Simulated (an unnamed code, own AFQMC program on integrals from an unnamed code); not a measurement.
**SiGeH₂ (singlet): AFQMC on the coupled-cluster ladder at distance Si1–H3 = 1.209 Å, cc-pVDZ**

How near does AFQMC come to the top of the ladder for SiGeH₂ (singlet)?

Program: unnamed code, Gaussian basis, and an in-house AFQMC program on its integrals; all values are calculated. Level of theory: cc-pVDZ, frozen cores. These are calculated values, not measurements.

Plan: PBE (unrestricted); r2SCAN (unrestricted); PBE0 (unrestricted); B3LYP (unrestricted); wB97M-V (unrestricted); B2PLYP (unrestricted); CCSD(T) on RHF; CCSDT(Q) on RHF; Phaseless AFQMC, CISD trial on RHF; Phaseless AFQMC, single-determinant trial on RHF; Free-projection AFQMC, CISD trial on RHF; Phaseless AFQMC, CISD trial on RHF; UHF; CCSD(T) on UHF; CCSDT(Q) on UHF; Phaseless AFQMC, CISD trial on UHF; Phaseless AFQMC, single-determinant trial on UHF; Free-projection AFQMC, CISD trial on UHF; Phaseless AFQMC, CISD trial on UHF; Free-projection AFQMC, single-determinant trial on UHF.

11 further runs of the same task are left out: 11 that didn't finish.

### 1 The geometry

The geometry derives from a PBE0/def2-TZVP stationary point (not a proven minimum). One bond is set to the value named and the two fragments are kept rigid. No spin-orbit coupling is included. The filled d shell of Ge may be among the frozen orbitals whatever the setting's name suggests; the logs give the count.

4 atoms, charge 0, spin multiplicity 1.

Atoms are counted from 1 here; the program's logs count them from 0.

Bond lengths: Si1–Ge2 2.167 Å, Si1–H3 1.209 Å, Si1–H4 1.620 Å, Ge2–H4 1.851 Å. Angles: Ge2–Si1–H3 163.0°, Ge2–Si1–H4 56.3°, H3–Si1–H4 106.7°, Si1–Ge2–H4 46.8°, Si1–H4–Ge2 76.9°.

### 2 PBE (unrestricted)

The input, in.yaml:

```yaml
crystal:
  periodic: [false, false, false]
  atoms:
    - {symbol: Si, position_ang: [0.000000, 0.073861, 1.527618]}
    - {symbol: Ge, position_ang: [0.000000, -0.007158, -0.637488]}
    - {symbol: H, position_ang: [0.000000, -0.235419, 2.696389]}
    - {symbol: H, position_ang: [0.000000, -1.306847, 0.680024]}
basis:
  gaussian: {orbitals: cc-pVDZ}
magnetization: {spin_polarized: true, initial_magnetization: 0}
hamiltonian: {xc: {name: PBE}}
output: {orbitals: {seedname: orbitals}}
```

The run is started by

```console
$ dft run in.yaml --threads 1 --pin off --events-out ev --progress --plain --max-ram 1382MiB
```

The log of the run, cut to the lines that bear on the results:

```text
Functional definition: PBE
  name "PBE"
  cite "Perdew, Burke & Ernzerhof, Phys. Rev. Lett. 77, 3865 (1996) doi:10.1103/PhysRevLett.77.3865"
  parent pbe
[...]
600 factors; integrals over basis functions are off by at most 1.3e-3 eV
[...]
mean field -64411.63367311 eV, -2367.0838777135 hartree, gradient 2.8e-5 eV, S^2 0.000000; 1 other end points of the search recorded, 0 dependent functions left out
reference -64411.63369997 eV, -2367.0838787004 hartree; 24, 24 occupied and 31, 31 virtual orbitals, 600 factors
Total energy: -64411.63369997 eV, -2367.0838787004 hartree
```

It took 1.9 s on 1 thread of Arm Neoverse V1, shared host.

From the report: ⟨S²⟩ of the determinant 0.000 (pure singlet: 0.00).

### 3 r2SCAN (unrestricted)

Changes to in.yaml since step 2:

```diff
@@ -10,3 +10,2 @@
 magnetization: {spin_polarized: true, initial_magnetization: 0}
-hamiltonian: {xc: {name: PBE}}
-output: {orbitals: {seedname: orbitals}}
+hamiltonian: {xc: {name: r2SCAN}}
```

Launched as before.

The log of the run, cut to the lines that bear on the results:

```text
Functional definition: r2SCAN
  name "r2SCAN"
  cite "Furness, Kaplan, Ning, Perdew & Sun, J. Phys. Chem. Lett. 11, 8208 (2020) doi:10.1021/acs.jpclett.0c02405"
  cite "Furness, Kaplan, Ning, Perdew & Sun, J. Phys. Chem. Lett. 11, 9248 (2020) doi:10.1021/acs.jpclett.0c03077"
  parent r2scan
[...]
600 factors; integrals over basis functions are off by at most 1.3e-3 eV
[...]
mean field -64423.11024434 eV, -2367.5056339271 hartree, gradient 6.5e-6 eV, S^2 0.000000; 2 other end points of the search recorded, 0 dependent functions left out
reference -64423.11025378 eV, -2367.5056342740 hartree; 24, 24 occupied and 31, 31 virtual orbitals, 600 factors
Total energy: -64423.11025378 eV, -2367.5056342740 hartree
```

It took 5.5 s on 1 thread of Arm Neoverse V1, shared host.

From the report: ⟨S²⟩ of the determinant 0.000 (pure singlet: 0.00).

### 4 PBE0 (unrestricted)

Changes to in.yaml since step 3:

```diff
@@ -10,2 +10,3 @@
 magnetization: {spin_polarized: true, initial_magnetization: 0}
-hamiltonian: {xc: {name: r2SCAN}}
+hamiltonian: {xc: {name: PBE0}}
+output: {orbitals: {seedname: orbitals}}
```

Launched as before.

The log of the run, cut to the lines that bear on the results:

```text
Functional definition: PBE0
  name "PBE0"
  cite "Adamo & Barone, J. Chem. Phys. 110, 6158 (1999) doi:10.1063/1.478522"
  cite "Perdew, Burke & Ernzerhof, Phys. Rev. Lett. 77, 3865 (1996) doi:10.1103/PhysRevLett.77.3865"
  parent pbe
[...]
600 factors; integrals over basis functions are off by at most 1.3e-3 eV
[...]
mean field -64413.71485840 eV, -2367.1603598623 hartree, gradient 2.9e-5 eV, S^2 0.000000; 2 other end points of the search recorded, 0 dependent functions left out
reference -64413.71487850 eV, -2367.1603606008 hartree; 24, 24 occupied and 31, 31 virtual orbitals, 600 factors
Total energy: -64413.71487850 eV, -2367.1603606008 hartree
```

Wall time 2.8 s (1 thread of Arm Neoverse V1, shared host).

From the report: ⟨S²⟩ of the determinant 0.000 (pure singlet: 0.00).

### 5 B3LYP (unrestricted)

Changes to in.yaml since step 4:

```diff
@@ -10,3 +10,2 @@
 magnetization: {spin_polarized: true, initial_magnetization: 0}
-hamiltonian: {xc: {name: PBE0}}
-output: {orbitals: {seedname: orbitals}}
+hamiltonian: {xc: {name: B3LYP}}
```

Launched as before.

The log of the run, cut to the lines that bear on the results:

```text
Functional definition: B3LYP
  name "B3LYP"
  cite "Stephens, Devlin, Chabalowski & Frisch, J. Phys. Chem. 98, 11623 (1994) doi:10.1021/j100096a001"
  cite "Becke, Phys. Rev. A 38, 3098 (1988) doi:10.1103/PhysRevA.38.3098"
  cite "Lee, Yang & Parr, Phys. Rev. B 37, 785 (1988) doi:10.1103/PhysRevB.37.785"
  cite "Vosko, Wilk & Nusair, Can. J. Phys. 58, 1200 (1980) doi:10.1139/p80-159"
[...]
600 factors; integrals over basis functions are off by at most 1.3e-3 eV
[...]
mean field -64426.06877739 eV, -2367.6143580112 hartree, gradient 9.8e-6 eV, S^2 0.000000; 1 other end points of the search recorded, 0 dependent functions left out
reference -64426.06896737 eV, -2367.6143649928 hartree; 24, 24 occupied and 31, 31 virtual orbitals, 600 factors
Total energy: -64426.06896737 eV, -2367.6143649928 hartree
```

Wall time 2.6 s (1 thread of Arm Neoverse V1, shared host).

From the report: ⟨S²⟩ of the determinant 0.000 (pure singlet: 0.00).

### 6 wB97M-V (unrestricted)

Changes to in.yaml since step 5:

```diff
@@ -10,2 +10,3 @@
 magnetization: {spin_polarized: true, initial_magnetization: 0}
-hamiltonian: {xc: {name: B3LYP}}
+hamiltonian: {xc: {name: wB97M-V}}
+output: {orbitals: {seedname: orbitals}}
```

The command is unchanged.

The log of the run, cut to the lines that bear on the results:

```text
Functional definition: wB97M-V
  name "wB97M-V"
  cite "Mardirossian & Head-Gordon, J. Chem. Phys. 144, 214110 (2016) doi:10.1063/1.4952647"
  cite "Becke, J. Chem. Phys. 107, 8554 (1997) doi:10.1063/1.475007"
  cite "Vydrov & Van Voorhis, J. Chem. Phys. 133, 244103 (2010) doi:10.1063/1.3521275"
  # Of w^i u^j: cxij and so on, Table III.
[...]
  gx(w, u) = 1 - cx + cx01*u + cx10*w
[...]
600 factors; integrals over basis functions are off by at most 1.3e-3 eV
183 factors; integrals over basis functions are off by at most 5.6e-6 eV
[...]
mean field -64420.33740174 eV, -2367.4037338411 hartree, gradient 4.1e-5 eV, S^2 0.000000; 1 other end points of the search recorded, 0 dependent functions left out
reference -64420.33743451 eV, -2367.4037350452 hartree; 24, 24 occupied and 31, 31 virtual orbitals, 600 factors
Total energy: -64420.33743451 eV, -2367.4037350452 hartree
```

Run time: 12 s. Hardware: 1 thread of Arm Neoverse V1, shared host.

From the report: ⟨S²⟩ of the determinant 0.000 (pure singlet: 0.00).

### 7 B2PLYP (unrestricted)

Changes to in.yaml since step 6:

```diff
@@ -10,3 +10,3 @@
 magnetization: {spin_polarized: true, initial_magnetization: 0}
-hamiltonian: {xc: {name: wB97M-V}}
-output: {orbitals: {seedname: orbitals}}
+hamiltonian: {xc: {name: B2PLYP}}
+correlation: {electrons: outside_noble_gas}
```

The command is unchanged.

The log of the run, cut to the lines that bear on the results:

```text
Functional definition: B2PLYP
  name "B2PLYP"
  cite "Grimme, J. Chem. Phys. 124, 034108 (2006) doi:10.1063/1.2148954"
  cite "Becke, Phys. Rev. A 38, 3098 (1988) doi:10.1103/PhysRevA.38.3098"
  cite "Lee, Yang & Parr, Phys. Rev. B 37, 785 (1988) doi:10.1103/PhysRevB.37.785"
[...]
600 factors; integrals over basis functions are off by at most 1.3e-3 eV
[...]
mean field -64407.55680461 eV, -2366.9340555593 hartree, gradient 7.6e-6 eV, S^2 0.000000; 4 other end points of the search recorded, 0 dependent functions left out
19 core orbitals not correlated: weight in the atoms' cores, before any rotation towards them, 0.999 or more for the frozen orbitals, at most 0.000 for the correlated occupied ones
reference -64407.55692532 eV, -2366.9340599953 hartree; 5, 5 occupied and 31, 31 virtual orbitals, 600 factors
second order -6.56744511 eV of doubles, -0.00000000 eV of singles
Total energy: -64409.33013549 eV, -2366.9992242674 hartree
```

Wall time 3.9 s (1 thread of Arm Neoverse V1, shared host).

From the report: ⟨S²⟩ of the determinant 0.000 (pure singlet: 0.00).

### 8 CCSD(T) on RHF

Changes to in.yaml since step 7:

```diff
@@ -9,4 +9,3 @@
   gaussian: {orbitals: cc-pVDZ}
-magnetization: {spin_polarized: true, initial_magnetization: 0}
-hamiltonian: {xc: {name: B2PLYP}}
-correlation: {electrons: outside_noble_gas}
+magnetization: {spin_polarized: false}
+correlation: {method: ccsd_t, electrons: outside_noble_gas, hamiltonian_folder: ham}
```

Launched as before.

The log of the run, cut to the lines that bear on the results:

```text
Functional definition: HF
  name "HF"
  cite "Fock, Z. Phys. 61, 126 (1930) doi:10.1007/BF01340294"
  parent pbe
[...]
600 factors; integrals over basis functions are off by at most 1.3e-3 eV
[...]
mean field -64363.00253738 eV, -2365.2967164387 hartree, gradient 1.9e-6 eV, S^2 0.000000; 0 other end points of the search recorded, 0 dependent functions left out; unrestricted orbitals would lower it
[...]
reference -64363.00253738 eV, -2365.2967164387 hartree; 5, 5 occupied and 31, 31 virtual orbitals, 600 factors
second order -5.00402520 eV of doubles, -0.00000000 eV of singles
cycle   1  -5.54641250 eV  change   -5.4e-1 eV  update   8.3e-2
[...]
cycle  10  -5.84274062 eV  change    1.1e-6 eV  update   5.5e-6
perturbative correction -0.28825460 eV, -0.0105931612 hartree
Total energy: -64369.13353260 eV, -2365.5220263573 hartree
```

Run time: 1.1 s. Hardware: 1 thread of Arm Neoverse V1, shared host.

From the report: correlation -6.1310 eV; T1 0.018; largest double amplitude 0.14.

This run also writes the integrals to the folder ham.

### 9 CCSDT(Q) on RHF

Changes to in.yaml since step 8:

```diff
@@ -10,2 +10,2 @@
 magnetization: {spin_polarized: false}
-correlation: {method: ccsd_t, electrons: outside_noble_gas, hamiltonian_folder: ham}
+correlation: {method: ccsdt_q, electrons: outside_noble_gas}
```

Same command.

The log of the run, cut to the lines that bear on the results:

```text
Functional definition: HF
  name "HF"
  cite "Fock, Z. Phys. 61, 126 (1930) doi:10.1007/BF01340294"
  parent pbe
[...]
1082 factors; integrals over basis functions are off by at most 2.3e-7 eV
[...]
mean field -64363.00263264 eV, -2365.2967199396 hartree, gradient 1.9e-6 eV, S^2 0.000000; 0 other end points of the search recorded, 0 dependent functions left out; unrestricted orbitals would lower it
[...]
reference -64363.00263264 eV, -2365.2967199396 hartree; 5, 5 occupied and 31, 31 virtual orbitals, 1082 factors
second order -5.00405783 eV of doubles, -0.00000000 eV of singles
cycle   1  -5.54641252 eV  change   -5.4e-1 eV  update   1.0e-1
[...]
cycle  15  -6.16291822 eV  change   -4.3e-8 eV  update   5.1e-7
perturbative correction -0.02484722 eV, -0.0009131185 hartree
Total energy: -64369.19039808 eV, -2365.5241161251 hartree
```

It took 5.5 s on 1 thread of Arm Neoverse V1, shared host.

From the report: correlation -6.1878 eV; T1 0.019; largest double amplitude 0.17.

### 10 Phaseless AFQMC, CISD trial on RHF

It reads the integrals that the CCSD(T) run on this determinant wrote.

The run is started by

```console
$ afqmc ham --method phaseless --trial cisd --walkers 70 --populations 1 --least-time 40 --time-step 0.005 --steps-per-block 50 --equilibration-blocks 28 --max-blocks 300 --target-error 0.00038 --factor-cut 1e-05 --seed 1181 --release-times 0.24,0.51,0.99,1.62,2.4 --release-step 0.03 --release-every 4 --taylor-order 6
```

The log of the run:

```text
orbitals 36  electrons 5 5  factors 288 of 600
reference energy -2365.29671644 Eh
CCSD correlation -0.21471657 Eh in 10 cycles, weight of the determinant in the CISD state 0.8453
energy of the start -2365.511433 Eh
 block  time / (1/Eh)  mean weight  energy / Eh
     1     0.250  1.0005  -2365.508078
     2     0.500  1.0000  -2365.508676
     3     0.750  1.0009  -2365.510330
     4     1.000  1.0003  -2365.513245
     5     1.250  1.0007  -2365.513873
     6     1.500  0.9984  -2365.513586
     7     1.750  0.9992  -2365.516348
     8     2.000  1.0008  -2365.516799
     9     2.250  1.0010  -2365.516008
    10     2.500  1.0021  -2365.514998
    17     4.250  0.9996  -2365.525965
    25     6.250  0.9998  -2365.531479
    33     8.250  1.0012  -2365.519444
    41    10.250  1.0013  -2365.524033
    49    12.250  0.9996  -2365.519900
    57    14.250  1.0004  -2365.516520
    65    16.250  1.0007  -2365.528021
    73    18.250  1.0004  -2365.523242
    81    20.250  1.0011  -2365.523384
    89    22.250  1.0002  -2365.517667
    97    24.250  1.0016  -2365.519472
   105    26.250  0.9996  -2365.526336
   113    28.250  1.0007  -2365.521871
   121    30.250  1.0009  -2365.516489
   129    32.250  1.0008  -2365.515816
   137    34.250  1.0020  -2365.516145
   145    36.250  0.9999  -2365.529740
   153    38.250  1.0003  -2365.522744
   161    40.250  1.0005  -2365.525240
   169    42.250  0.9990  -2365.532373
   177    44.250  1.0005  -2365.522598
   185    46.250  1.0000  -2365.528562
   193    48.250  0.9995  -2365.520483
   201    50.250  1.0010  -2365.525333
   209    52.250  1.0008  -2365.517028
   217    54.250  1.0000  -2365.516239
   225    56.250  0.9998  -2365.522469
   233    58.250  1.0006  -2365.522290
   241    60.250  0.9997  -2365.516201
   249    62.250  0.9991  -2365.519690
   257    64.250  0.9994  -2365.521519
   265    66.250  0.9999  -2365.515145
   273    68.250  1.0004  -2365.524192
   281    70.250  1.0006  -2365.519945
   289    72.250  0.9985  -2365.522654
   297    74.250  1.0003  -2365.519990
   305    76.250  1.0014  -2365.528419
   313    78.250  1.0001  -2365.521158
   321    80.250  0.9994  -2365.519625
blocks merged  error / Eh  count
     1  0.000277  300
     2  0.000349  150
     4  0.000414  75
     8  0.000446  37
    16  0.000464  18
    32  0.000553  9
released: time / (1/Eh)  energy / Eh  error  mean overlap
  0.24  -2365.522834  0.000479  1.0015
  0.51  -2365.523395  0.000478  1.0009
  0.99  -2365.523276  0.000435  1.0070
  1.62  -2365.524560  0.000385  0.9849
  2.40  -2365.523785  0.000525  1.0072
energy -2365.522693 +/- 0.000464 Eh
```

Energy -64369.1517 ± 0.0126 eV. Caveats: constraint bias not in the error.

### 11 Phaseless AFQMC, single-determinant trial on RHF

It reads the integrals that the CCSD(T) run on this determinant wrote.

The run is started by

```console
$ afqmc ham --method phaseless --trial hf --walkers 140 --populations 1 --least-time 40 --time-step 0.005 --steps-per-block 20 --equilibration-blocks 112 --max-blocks 600 --target-error 0.00114 --factor-cut 1e-05 --seed 417 --taylor-order 6
```

The log of the run:

```text
orbitals 36  electrons 5 5  factors 288 of 600
reference energy -2365.29671644 Eh
CCSD correlation -0.21471657 Eh in 10 cycles, weight of the determinant in the CISD state 0.8453
energy of the start -2365.296716 Eh
 block  time / (1/Eh)  mean weight  energy / Eh
     1     0.100  1.0012  -2365.327785
     2     0.200  0.9990  -2365.355817
     3     0.300  1.0009  -2365.375312
     4     0.400  1.0016  -2365.390450
     5     0.500  1.0004  -2365.404371
     6     0.600  1.0004  -2365.417688
     7     0.700  1.0009  -2365.436661
     8     0.800  1.0003  -2365.458418
     9     0.900  1.0015  -2365.462589
    10     1.000  1.0003  -2365.463335
    18     1.800  1.0008  -2365.491018
    35     3.500  0.9994  -2365.495652
    52     5.200  1.0004  -2365.509845
    69     6.900  0.9993  -2365.496032
    86     8.600  0.9981  -2365.495450
   103    10.300  0.9982  -2365.536347
   120    12.000  1.0000  -2365.518691
   137    13.700  0.9984  -2365.495336
   154    15.400  1.0009  -2365.524822
   171    17.100  0.9994  -2365.524265
   188    18.800  1.0020  -2365.521472
   205    20.500  0.9998  -2365.533785
   222    22.200  0.9998  -2365.577315
   239    23.900  0.9990  -2365.506562
   256    25.600  1.0000  -2365.512879
   273    27.300  1.0007  -2365.536814
   290    29.000  0.9987  -2365.544841
   307    30.700  0.9990  -2365.520228
   324    32.400  1.0017  -2365.559567
   341    34.100  1.0002  -2365.536044
   358    35.800  1.0001  -2365.530891
   375    37.500  0.9999  -2365.536615
   392    39.200  0.9999  -2365.544298
   409    40.900  1.0002  -2365.523322
   426    42.600  0.9993  -2365.504969
   443    44.300  1.0013  -2365.533663
   460    46.000  1.0024  -2365.547275
   477    47.700  1.0001  -2365.534397
   494    49.400  0.9996  -2365.525034
   511    51.100  1.0005  -2365.535710
   528    52.800  0.9991  -2365.532717
   545    54.500  0.9993  -2365.554769
   562    56.200  1.0009  -2365.529053
   579    57.900  1.0006  -2365.548150
   596    59.600  0.9994  -2365.529199
   613    61.300  0.9999  -2365.552379
   630    63.000  1.0009  -2365.515232
   647    64.700  0.9990  -2365.512438
   664    66.400  1.0000  -2365.515424
   681    68.100  1.0013  -2365.517602
   698    69.800  1.0001  -2365.508998
blocks merged  error / Eh  count
     1  0.000768  600
     2  0.001054  300
     4  0.001406  150
     8  0.001826  75
    16  0.002401  37
    32  0.002829  18
    64  0.003676  9
energy -2365.530567 +/- 0.002829 Eh
```

Energy -64369.3659 ± 0.0770 eV. Caveats: constraint bias not in the error; error above the target. The error still grows with block length (0.0653 to 0.1000 eV), so the bar may be too small.

### 12 Free-projection AFQMC, CISD trial on RHF

It reads the integrals that the CCSD(T) run on this determinant wrote.

The run is started by

```console
$ afqmc ham --method free --trial cisd --walkers 70 --time-step 0.03 --max-blocks 80 --target-error 0.00038 --factor-cut 1e-05 --seed 4870 --times 0,0.21,0.42,0.81,1.2,1.8,2.4,3 --taylor-order 8
```

The log of the run:

```text
orbitals 36  electrons 5 5  factors 288 of 600
reference energy -2365.29671644 Eh
CCSD correlation -0.21471657 Eh in 10 cycles, weight of the determinant in the CISD state 0.8453
repeat  energy at the last time / Eh  error
    10  -2365.526603  0.001556
    20  -2365.524035  0.001437
    30  -2365.524483  0.001107
    40  -2365.524125  0.000866
    50  -2365.523793  0.000774
    60  -2365.523365  0.000690
    70  -2365.523491  0.000637
    80  -2365.523492  0.000577
time / (1/Eh)  energy / Eh  error  mean overlap
  0.00  -2365.511314  0.000265  1.1822
  0.21  -2365.515423  0.000280  1.1755
  0.42  -2365.517923  0.000304  1.1721
  0.81  -2365.520586  0.000351  1.1718
  1.20  -2365.522161  0.000325  1.1611
  1.80  -2365.523068  0.000390  1.1586
  2.40  -2365.523251  0.000546  1.1795
  3.00  -2365.523492  0.000577  1.1901
energy -2365.523492 +/- 0.000577 Eh
```

Energy -64369.1734 ± 0.0157 eV. Caveats: remainder of the start not in the error; error above the target.

(Continued in part 2 of 2.)
